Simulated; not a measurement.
# TaGa3: stress in a strained cell, part 2 of 2

Aim: deform TaGa3 (zz strain of -1 %) and compute stress, forces and field gradients with LAPW, PAW and all-electron datasets made for the crystal.

DFT PBEsol; a database cell (COD). «Crystal datasets» are all-electron PAW datasets made for this crystal. Earlier steps stand in the parts before.

### 5 All-electron PAW on datasets made for the crystal

input.yaml reads:

```yaml
crystal:
  lattice:
    - [-1.898, 1.898, 4.30848]
    - [1.898, -1.898, 4.30848]
    - [1.898, 1.898, -4.30848]
  atoms:
    - { symbol: Ta, position: [0.0, 0.0, 0.0] }
    - { symbol: Ga, position: [0.75, 0.25, 0.5] }
    - { symbol: Ga, position: [0.25, 0.75, 0.5] }
    - { symbol: Ga, position: [0.5, 0.5, 0.0] }
kpoints:
  mp_grid: { grid: [14, 14, 14] }
scf:
  occupations: { method: fermi_dirac, width: 0.05 }
hamiltonian:
  xc: pbesol
  pseudopotentials: { kind: all_electron, datasets: crystal }
output:
  forces: true
  stress: true
  eigenvalues: true
  efg: { contact_densities: true }
```

Run with:

```console
dft run input.yaml --threads 1 --pin off --max-ram 4096MiB --backend cpu --events-out ev --progress --plain --runs-dir out
```

The log of the run:

```text
hamiltonian.pseudopotentials.datasets: crystal makes datasets for this crystal and solves the spheres of its atoms anew in each pass: cutoff 420.0 eV, the density's 1680.0 eV; for an error of 0.50 meV an atom under PBE, 2.0 meV for the cell; an energy difference from a run of another recipe may be off by several times the error for the cell, under r2SCAN by more, where some 0.1 meV an atom stays at smaller errors; Ga in spheres of 1.307 Å, 13 of its electrons in bands; Ta in spheres of 1.376 Å, 27 of its electrons in bands
Ta: output.efg is read without spin–orbit coupling, which moves field gradients at and beside such atoms by some per cent and up to a factor of two; PAW files take it under magnetization.noncollinear and magnetization.spin_orbit
Engine: dft
Pseudopotentials: kind: all_electron
Pseudopotential: Ta, paw, valence charge 27, recommended cutoff 420 eV (normal), Koelling and Harmon's equation, gaussian nucleus
Pseudopotential: Ga, paw, valence charge 13, recommended cutoff 420 eV (normal), Koelling and Harmon's equation, gaussian nucleus
Functional definition: PBEsol
  exchange = pbesol_x
  correlation = pbesol_c
Crystal: 4 atoms, lattice volume = 62.084 Å³
Basis set: ecut = 420 eV, 1211 PW (Γ), exchange–correlation on 72×72×72 points (8 copies of the dense FFT grid, shifted against one another)
Bands: 40, of which v1, the nominal top of the filled ones, is band 33 counted from 1 (32 counted from 0)
Symmetry: 16 space group operations
Space group: I4/mmm (ITA 139), of the structure as read, at distance tolerance 4.0e-5 Å
k-points: 244 of 2744
Non-local potential: Ta, projectors of the file, l = 0: 2, l = 1: 2, l = 2: 1, l = 3: 2
Non-local potential: Ga, projectors of the file, l = 0: 1, l = 1: 1, l = 2: 2
PAW form: soft (Blöchl's): semilocal exchange-correlation on the pseudo side does not see the compensation charge
PAW one-centre angular grid: Ta, 590 points (default); XC on its mesh's 1823 points in the sphere
PAW one-centre angular grid: Ga, 590 points (default); XC on its mesh's 1901 points in the sphere
Initial density: superposition of atomic densities (neutral atoms: chi_scale 0, normalization atom)
Initial wavefunctions: pseudopotential atomic-orbital guess
Functional: x = pbesol(κ = 0.804, μ = 0.12345679012345678), c = pbesol(β = 0.046)
iter 1 solved again at ethr=4.55e-3 eV; its pass at ethr=1.00e-1 eV (dr2=3.00e0 eV) is discarded
SCF iter   1: F=—  HF=-583025.066704 eV  |F-HF|=—  |Δ(HF+E_count)|=         —  Δρ=5.49e-2  dr2=2.70e0  ethr=4.55e-3  ⟨swp⟩=2.4  Hψ=45698  notcnv=0
preconditioner: auto → Kerker (q_TF=auto, 2.756 Å⁻¹)  [metal: Δε(μ)=0.032 eV  Ē_g=18.464 eV  σ=0.050 eV  W_gap=0.16  n_scr=22 (ndim 8)  ℏωp=37.7 eV  f_vac=0.000  D(μ)=0.99/eV (n_scr^D=2)]
SCF iter   2: F=—  HF=-583024.614829 eV  |F-HF|=—  |Δ(HF+E_count)|=   4.52e-1  Δρ=3.33e-2  dr2=8.90e-1  ethr=4.09e-3  ⟨swp⟩=3.0  Hψ=20146  notcnv=0
iter 3 solved again at ethr=9.53e-5 eV; its pass at ethr=1.35e-3 eV (dr2=6.29e-2 eV) is discarded
SCF iter   3: F=—  HF=-583024.426432 eV  |F-HF|=—  |Δ(HF+E_count)|=   1.88e-1  Δρ=8.46e-3  dr2=6.75e-2  ethr=9.53e-5  ⟨swp⟩=2.9  Hψ=43947  notcnv=0  defer=3
SCF iter   4: F=—  HF=-583024.424002 eV  |F-HF|=—  |Δ(HF+E_count)|=   2.43e-3  Δρ=7.53e-3  dr2=4.92e-2  ethr=9.53e-5  ⟨swp⟩=2.4  Hψ=18233  notcnv=0  defer=5
SCF iter   5: F=—  HF=-583024.431980 eV  |F-HF|=—  |Δ(HF+E_count)|=   7.98e-3  Δρ=2.64e-3  dr2=4.59e-3  ethr=7.46e-5  ⟨swp⟩=3.0  Hψ=20832  notcnv=0
SCF iter   6: F=—  HF=-583024.430394 eV  |F-HF|=—  |Δ(HF+E_count)|=   1.59e-3  Δρ=9.35e-4  dr2=6.80e-4  ethr=6.95e-6  ⟨swp⟩=3.0  Hψ=21812  notcnv=0
SCF iter   7: F=—  HF=-583024.430047 eV  |F-HF|=—  |Δ(HF+E_count)|=   3.47e-4  Δρ=3.61e-4  dr2=9.04e-5  ethr=1.03e-6  ⟨swp⟩=3.0  Hψ=27639  notcnv=0
SCF iter   8: F=—  HF=-583024.429887 eV  |F-HF|=—  |Δ(HF+E_count)|=   1.61e-4  Δρ=2.58e-4  dr2=4.92e-5  ethr=1.37e-7  ⟨swp⟩=3.0  Hψ=24485  notcnv=0
SCF iter   9: F=—  HF=-583024.429854 eV  |F-HF|=—  |Δ(HF+E_count)|=   3.25e-5  Δρ=3.23e-5  dr2=1.16e-6  ethr=7.46e-8  ⟨swp⟩=3.0  Hψ=23398  notcnv=0
SCF iter  10: F=—  HF=-583024.429852 eV  |F-HF|=—  |Δ(HF+E_count)|=   2.48e-6  Δρ=1.18e-5  dr2=1.15e-7  ethr=1.75e-9  ⟨swp⟩=3.0  Hψ=20192  notcnv=0
SCF iter  11: F=-583024.429852 eV  HF=-583024.429852 eV  |F-HF|=2.63e-8  |Δ(HF+E_count)|=   2.34e-8  Δρ=3.99e-6  dr2=1.27e-8  ethr=1.75e-10  ⟨swp⟩=3.0  Hψ=20693  notcnv=0
SCF 1 converged in 11 iterations: F = -583024.429852 eV  dr2 = 1.27e-8
  Residual-converged pass: ⟨swp⟩=3.1  Hψ=16359  notcnv=0  max |occ|·‖R‖ = 6.6e-6 eV (tolerance 6.7e-6 eV)  dr2=1.22e-8  dr2_onsite=3.64e-8  max |Δocc| = 1.8e-9
SCF converged after 11 iterations
Free energy (F): -583024.429852 eV
Harris-Foulkes:  -583024.429852 eV  (|F-HF|=2.63e-8)
Internal energy: -583024.422683 eV  (E = F + TS)
E sigma→0 (E₀):  -583024.426267 eV
Entropy (-TS):   -0.007169 eV (-1.792 meV/atom)
Past the cutoff: the bands carry plane waves up to 1.75 times it, of which those up to 1.5 times it add -0.000187 eV an atom, each by itself; the spheres take 0.000173 eV an atom off the energy for waves past 1.75 times it
By the cutoff:   a pressure is off by up to 0.006 GPa (1.2 times the spheres' own share and the shells' term, over an atom's volume, and 0.004 GPa: a bound that held against runs at twice the plane waves)
Past the cutoffs: a stress includes 0.0006 GPa for waves and charges beyond them, in addition to the slope of what the spheres take
In the spheres:  the bands' charges fall short by 4.0e-7 e at most (sound up to 1e-3)
Fermi energy:    18.992963 eV
--- Per-component energies (eV) ---
  The terms above E_closure are by the made datasets' own strengths, without shells solved beside the bands.
--- Forces (eV/Å), atoms counted from 1 ---
  atom   1  Ta     0.00000000     0.00000000    -0.00000000
  atom   2  Ga     0.00000000     0.00000000     0.00000000
  atom   3  Ga     0.00000000     0.00000000     0.00000000
  atom   4  Ga    -0.00000000     0.00000000    -0.00000000
  max |Σ_I F_I| component: 6.94e-18 eV/Å
--- Stress (GPa, compression-positive) ---
       -1.635835       0.000000       0.000000
        0.000000      -1.635835       0.000000
        0.000000       0.000000      -0.128883
  P = ⅓ Tr σ = -1.1335 GPa (-11.335 kbar)
--- PAW observables at the nuclei: V_zz in 10²¹ V/m², potentials from the cell's mean, atoms counted from 1 ---
  atom   1  Ta V_zz =   -17.237619   η = -0.0000   by run symmetry: allowed
            electrostatic potential = -14491.735658 V   contact ρ = 8140107.700471 e/Å³
  atom   2  Ga V_zz =    -2.448877   η = 0.0000   by run symmetry: allowed
            electrostatic potential = -4138.251479 V   contact ρ = 187114.805599 e/Å³
  atom   3  Ga V_zz =    -2.448877   η = 0.0000   by run symmetry: allowed
            electrostatic potential = -4138.251479 V   contact ρ = 187114.805599 e/Å³
  atom   4  Ga V_zz =   +12.845847   η = 0.0000   by run symmetry: allowed
            electrostatic potential = -4138.212017 V   contact ρ = 187129.331888 e/Å³
--- Band table (eV; the first three rows and the last of 244) ---
  k-point 0: bands = ["-49.2514", "-15.8582", "-15.8582", "-15.6783", "-1.1648", "-1.1648", "-1.1266", "-1.0971", "-1.0960", "-1.0960", "-1.0945", "3.3667", "3.4509", "3.5103", "3.5767", "3.5767", "3.6088", "3.6092", "3.6712", "3.6712", "3.6913", "3.9045", "3.9064", "3.9064", "3.9582", "4.1171", "6.5130", "13.7741", "15.2115", "16.0657", "16.4063", "16.4063", "18.5128", "19.5056", "20.2990", "20.2990"]
  k-point 1: bands = ["-49.2513", "-15.8614", "-15.8606", "-15.6779", "-1.1650", "-1.1649", "-1.1264", "-1.0972", "-1.0962", "-1.0960", "-1.0944", "3.3810", "3.4604", "3.5200", "3.5745", "3.5807", "3.6108", "3.6122", "3.6636", "3.6859", "3.7021", "3.8931", "3.8944", "3.9123", "3.9502", "4.0974", "6.6347", "13.8710", "15.0325", "15.8015", "15.9770", "16.6087", "18.4809", "19.2681", "20.4648", "20.7565"]
  k-point 2: bands = ["-49.2510", "-15.8699", "-15.8672", "-15.6769", "-1.1654", "-1.1650", "-1.1259", "-1.0975", "-1.0967", "-1.0962", "-1.0941", "3.4122", "3.4907", "3.5408", "3.5678", "3.5979", "3.6101", "3.6189", "3.6655", "3.7189", "3.7238", "3.8608", "3.8749", "3.9068", "3.9279", "4.0508", "6.9977", "14.1310", "14.7210", "14.8549", "15.7741", "16.9315", "17.0838", "20.5730", "20.8334", "21.0632"]
  k-point 243: bands = ["-49.2513", "-15.8583", "-15.8583", "-15.6840", "-1.1649", "-1.1649", "-1.1257", "-1.0975", "-1.0960", "-1.0960", "-1.0944", "3.3855", "3.4005", "3.4228", "3.4228", "3.5203", "3.5772", "3.6066", "3.6645", "3.8620", "3.8620", "3.8713", "3.8713", "3.9566", "3.9701", "4.1171", "8.5432", "8.9940", "15.2656", "17.0216", "17.0216", "17.6457", "19.1260", "19.1260", "19.5467", "22.2372"]
```

It took 2.8 min on 1 thread of Arm Neoverse V2, shared host; peak memory 1.9 GiB.

Read from it: pressure -1.13 GPa; no gap; Vzz Ta1 -17.24 (η = 0.00), Ga2 -2.45 (η = 0.00), Ga4 12.85 (η = 0.00) (10²¹ V/m²).

### 6 Stress and forces compared

Stress (GPa, compression positive):

| method | xx | yy | zz | yz | xz | xy |
| --- | --- | --- | --- | --- | --- | --- |
| LAPW | -1.63 | -1.63 | -0.13 | 0.00 | 0.00 | 0.00 |
| PAW | -1.69 | -1.69 | -0.17 | 0.00 | 0.00 | 0.00 |
| crystal datasets | -1.64 | -1.64 | -0.13 | 0.00 | 0.00 | 0.00 |

```
          method  pressure (GPa)  Vzz Ta1 (10²¹ V/m²)  Vzz Ga2 (10²¹ V/m²)  Vzz Ga4 (10²¹ V/m²)  SCF cycles, by the record's count
            LAPW           -1.13                    –                    –                    –                                 12
             PAW           -1.19               -17.26                -2.43                12.83                                  7
crystal datasets           -1.13               -17.24                -2.45                12.85                                 11
```

### 7 Summary of results

The summary covers parts 1 to 2.

| quantity | value |
| --- | --- |
| pressure | LAPW -1.13, PAW -1.19, crystal datasets -1.13 GPa |
| largest shear or deviatoric stress (LAPW) | 1.01 GPa |

The largest part of the stress beyond the pressure is 1.01 GPa in size, in the zz component; the atoms are carried along and not relaxed. No run of the undeformed cell stands beside it, so pressure and stress hold what the given cell had before the change, as far as its symmetry allows. PAW: stress within 0.07 GPa of LAPW. Crystal datasets: stress within 0.01 GPa of LAPW. Spin-orbit coupling is left out, though the cell holds Ta; in elements this heavy it can shift bands and gaps by tenths of an eV.
